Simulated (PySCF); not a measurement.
# CAM-B3LYP/cc-pVDZ run of AlH2SCl3 (SMILES [SH2]->[Al]([Cl])([Cl])[Cl])

Aim: the vertical ionisation energy of AlH2SCl3 at CAM-B3LYP/cc-pVDZ, from 2 runs. Input form: a Python script.

The calculation is run with PySCF 2.14.0.

### 1 Starting point

AlH2SCl3 has 7 atoms, charge 0, and is taken as a singlet. SMILES: `[SH2]->[Al]([Cl])([Cl])[Cl]`. Geometry: a GFN2-xTB relaxation, a rough one for these elements and not checked as a minimum.

Bond lengths: Al1–Cl5 2.041 Å, Al1–Cl6 2.054 Å, Al1–Cl7 2.042 Å, S2–H3 1.331 Å, S2–H4 1.331 Å. Angles: Cl5–Al1–Cl6 117.9°, Cl5–Al1–Cl7 121.3°, Cl6–Al1–Cl7 117.9°, H3–S2–H4 92.7°.

### 2 The energy at CAM-B3LYP/cc-pVDZ

Input file calc.py:

```python
from pyscf import gto, dft

mol = gto.M(
    atom='''
Al     0.262748    -0.450473    -2.066000
S      0.267982    -0.449944     3.106029
H      0.958469     1.968490     3.163118
H     -2.180158     0.125516     3.153140
Cl     4.093751    -0.359067    -2.507780
Cl    -1.678946     2.897045    -2.360646
Cl    -1.723846    -3.731567    -2.487862
''',
    unit='bohr',
    max_memory=1860,
    charge=0,
    basis='cc-pvdz',
    verbose=4,
)

calc0 = dft.RKS(mol, xc='cam-b3lyp')
calc0.conv_tol = 1e-10
calc0.grids.level = 1
calc0.kernel()
if not calc0.converged:
    calc0 = calc0.newton().run(calc0.mo_coeff, calc0.mo_occ)

etot = calc0.e_tot
print('E(%s) = %.9f' % ('CAM-B3LYP', etot))
```

Launch:

```
OMP_NUM_THREADS=1 python calc.py
```

Standard output:

```text
PySCF version 2.14.0

[INPUT] num. atoms = 7
[INPUT] num. electrons = 82
[INPUT] charge = 0
[INPUT] spin (= nelec alpha-beta = 2S) = 0
[INPUT] symmetry False subgroup None
[INPUT] Mole.unit = bohr
[INPUT] Symbol           X                Y                Z      unit          X                Y                Z       unit  Magmom
[INPUT]  1 Al     0.139040253815  -0.238380045735  -1.093280117761 AA    0.262748000000  -0.450473000000  -2.066000000000 Bohr   0.0
[INPUT]  2 S      0.141809967337  -0.238100110990   1.643639763257 AA    0.267982000000  -0.449944000000   3.106029000000 Bohr   0.0
[INPUT]  3 H      0.507199952173   1.041680047924   1.673849961051 AA    0.958469000000   1.968490000000   3.163118000000 Bohr   0.0
[INPUT]  4 H     -1.153689929805   0.066420206806   1.668569830840 AA   -2.180158000000   0.125516000000   3.153140000000 Bohr   0.0
[INPUT]  5 Cl     2.166319736381  -0.190010073593  -1.327060026001 AA    4.093751000000  -0.359067000000  -2.507780000000 Bohr   0.0
[INPUT]  6 Cl    -0.888459961565   1.533050193010  -1.249200066249 AA   -1.678946000000   2.897045000000  -2.360646000000 Bohr   0.0
[INPUT]  7 Cl    -0.912220018336  -1.974660217421  -1.316519874314 AA   -1.723846000000  -3.731567000000  -2.487862000000 Bohr   0.0

nuclear repulsion = 494.554126406502
number of shells = 31
number of NR pGTOs = 219
number of NR cGTOs = 100
basis = cc-pvdz
ecp = {}

******** <class 'pyscf.dft.rks.RKS'> ********
method = RKS
initial guess = minao
damping factor = 0
level_shift factor = 0
DIIS = <class 'pyscf.scf.diis.CDIIS'>
diis_start_cycle = 1
diis_space = 8
diis_damp = 0
SCF conv_tol = 1e-10
SCF conv_tol_grad = None
SCF max_cycles = 50
direct_scf = True
direct_scf_tol = 1e-13
XC library pyscf.dft.libxc version 7.0.0
    S. Lehtola, C. Steigemann, M. J.T. Oliveira, and M. A.L. Marques.,  SoftwareX 7, 1–5 (2018)
XC functionals = cam-b3lyp
    T. Yanai, D. P. Tew, and N. C. Handy.,  Chem. Phys. Lett. 393, 51 (2004)
radial grids:
    Treutler-Ahlrichs [JCP 102, 346 (1995); DOI:10.1063/1.469408] (M4) radial grids

becke partition: Becke, JCP 88, 2547 (1988); DOI:10.1063/1.454033
pruning grids: <function nwchem_prune>
grids dens level: 1
symmetrized grids: False
atomic radii adjust function: <function treutler_atomic_radii_adjust>
small_rho_cutoff = 0
Set gradient conv threshold to 1e-05
Initial guess from minao.
tot grids = 36560
init E= -2023.0603956498
  HOMO = -0.335853945016173  LUMO = -0.0258680887607654  gap/eV = 8.43514
cycle= 1 E= -2022.64274995528  delta_E= 0.418  |g|= 0.422  |ddm|= 2.12
  HOMO = -0.340746216762654  LUMO = 0.0140268749170158  gap/eV = 9.65387
cycle= 2 E= -2022.67012866107  delta_E= -0.0274  |g|= 0.344  |ddm|= 0.826
  HOMO = -0.368035471001742  LUMO = 0.0330866740983322  gap/eV = 10.91509
cycle= 3 E= -2022.70392795326  delta_E= -0.0338  |g|= 0.029  |ddm|= 0.34
  HOMO = -0.372847782696249  LUMO = 0.0361747544719684  gap/eV = 11.13007
cycle= 4 E= -2022.70420074255  delta_E= -0.000273  |g|= 0.0103  |ddm|= 0.044
  HOMO = -0.371580081331109  LUMO = 0.0376405955495393  gap/eV = 11.13546
cycle= 5 E= -2022.70423885888  delta_E= -3.81e-05  |g|= 0.00115  |ddm|= 0.013
  HOMO = -0.371720996059188  LUMO = 0.0373974988979965  gap/eV = 11.13268
cycle= 6 E= -2022.70423948815  delta_E= -6.29e-07  |g|= 0.000305  |ddm|= 0.00236
  HOMO = -0.371714911047604  LUMO = 0.0374366379707664  gap/eV = 11.13358
cycle= 7 E= -2022.70423952187  delta_E= -3.37e-08  |g|= 5.05e-05  |ddm|= 0.000422
  HOMO = -0.371714581065474  LUMO = 0.0374282744558996  gap/eV = 11.13334
cycle= 8 E= -2022.70423952323  delta_E= -1.35e-09  |g|= 1.97e-05  |ddm|= 0.000117
  HOMO = -0.371717076025448  LUMO = 0.0374310219236053  gap/eV = 11.13349
cycle= 9 E= -2022.70423952338  delta_E= -1.53e-10  |g|= 3.14e-06  |ddm|= 2.98e-05
  HOMO = -0.371717055253784  LUMO = 0.0374313229943217  gap/eV = 11.13349
cycle= 10 E= -2022.70423952338  delta_E= -3.18e-12  |g|= 9.28e-07  |ddm|= 8.81e-06
  HOMO = -0.371717106157701  LUMO = 0.0374313527382728  gap/eV = 11.13350
Extra cycle  E= -2022.70423952338  delta_E= 3.18e-12  |g|= 5.64e-07  |ddm|= 1.96e-06
converged SCF energy = -2022.70423952338
E(CAM-B3LYP) = -2022.704239523
```

Run time: 26 s. Hardware: 1 thread of Arm Neoverse V1, shared host; peak memory 0.35 GiB.

### 3 The doublet cation, same level

Input file input.xyz:

```xyz
7

Al     0.139040    -0.238380    -1.093280
S      0.141810    -0.238100     1.643640
H      0.507200     1.041680     1.673850
H     -1.153690     0.066420     1.668570
Cl     2.166320    -0.190010    -1.327060
Cl    -0.888460     1.533050    -1.249200
Cl    -0.912220    -1.974660    -1.316520
```

Input file input.py:

```python
from pyscf import gto, dft

mol = gto.Mole()
mol.atom = 'input.xyz'
mol.verbose = 3
mol.max_memory = 1860
mol.charge = 1
mol.basis = 'cc-pvdz'
mol.spin = 1
mol.build()

mf = dft.UKS(mol)
mf.xc = 'cam-b3lyp'
mf.grids.level = 1
mf.conv_tol = 1e-10
mf.kernel()
if not mf.converged:
    mf = mf.newton().run(mf.mo_coeff, mf.mo_occ)

e_final = mf.e_tot
print('E = %.10f Eh' % e_final)
```

Launch:

```
OMP_NUM_THREADS=1 python input.py
```

Standard output:

```text
WARN: HOMO -0.335853949934424 >= LUMO -0.335853949934421

WARN: HOMO -0.50709419873166 >= LUMO -0.506124004213454

converged SCF energy = -2022.29794621801  <S^2> = 0.75868899  2S+1 = 2.0086702
E = -2022.2979462180 Eh
```

Run time: 74 s. Hardware: 1 thread of Arm Neoverse V1, shared host; peak memory 0.36 GiB.

### 4 Summary of results

Level: CAM-B3LYP/cc-pVDZ.

| quantity | value |
| --- | --- |
| singlet AlH2SCl3: total energy | -2022.70424 Eh |
| singlet AlH2SCl3: dipole moment | 3.50 D |
| singlet AlH2SCl3: HOMO energy | -10.11 eV |
| singlet AlH2SCl3: LUMO energy | 1.02 eV |
| singlet AlH2SCl3: HOMO–LUMO gap | 11.13 eV |
| doublet cation: total energy | -2022.29795 Eh |
| doublet cation: HOMO energy (highest over α and β) | -15.00 eV |
| doublet cation: LUMO energy (lowest over α and β) | -11.98 eV |
| doublet cation: ⟨S²⟩ | 0.759 |
| vertical ionisation energy (to the doublet cation) | 11.056 eV |

**Reading.** Removing an electron at fixed nuclei costs 11.06 eV (1067 kJ/mol). −ε(HOMO) before ionisation, 10.11 eV, is 0.94 eV below this ionisation energy. Mulliken charges (singlet AlH2SCl3) run from -0.21 on Cl6 to +0.37 on Al1; they depend strongly on the basis. Mulliken charges (doublet cation) run from -0.01 on Cl6 to +0.32 on Al1.
